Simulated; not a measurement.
Runs of the program on LiFeN. Symmetry: P-6m2, No. 187, hexagonal system. Conventional cell: a = 3.101 Å, b = 3.101 Å, c = 4.145 Å, α = 90.00°, β = 90.00°, γ = 120.00°. Fe (site symmetry -6m2) has 3 N at 1.79 Å as nearest neighbours. Around N (site symmetry -6m2) lie 3 Fe at 1.79 Å. Li (site symmetry -6m2) has 2 N at 2.07 Å as nearest neighbours. The cell comes from a database or a generator and needn't be the stable form of this composition.

```tsv
level	U	hubbard projectors	double counting	gap on the mesh (eV)	pressure (GPa)	moment (μB)
PBE+U	Fe d U = 8 eV	ortho-atomic (the default)	fll (the default)	none	38.5	3.73
PBE	-	-	-	none	-1.1	0.11
PBE+U	Fe d U = 1 eV	ortho-atomic (the default)	fll (the default)	none	(a)	2.51
PBE+U	Fe d U = 6 eV	ortho-atomic (the default)	fll (the default)	none	31.9	3.53
PBE+U	Fe d U = 4 eV	ortho-atomic (the default)	fll (the default)	none	26.2	(b)
```

Alike in all rows: task projected density of states; potentials or basis built-in PAW; spin collinear, ferromagnetic start; cell as given; k mesh 10 × 10 × 7; cutoff (eV) 420; smearing fermi-dirac 0.05 eV.

Fill in the values left out.

(a) 12.0; (b) 3.38.

Caveats: the density of states is complete only up to the lowest level of the last band computed; the magnetic or orbital state may not be the lowest (some runs); a cell with one magnetic atom can't hold antiferromagnetic order, which such compounds often take (some runs); the pressure on the cell as given is tens of GPa (some runs); the starting moments weren't kept (some runs).

A gap of «none» marks a metal or a gap under the smearing width.

Run times: 5 timed runs behind this (inputs of 3 atoms) took 15 to 39 s of wall time each (median 17 s), on 2 threads of Arm Neoverse V2. Launch command: `dft run input.yaml --threads 2 --pin off --max-ram 5632MiB --backend cpu --events-out ev --progress --plain --runs-dir out`. The hosts were shared, so the times are rough. The program was a development build.
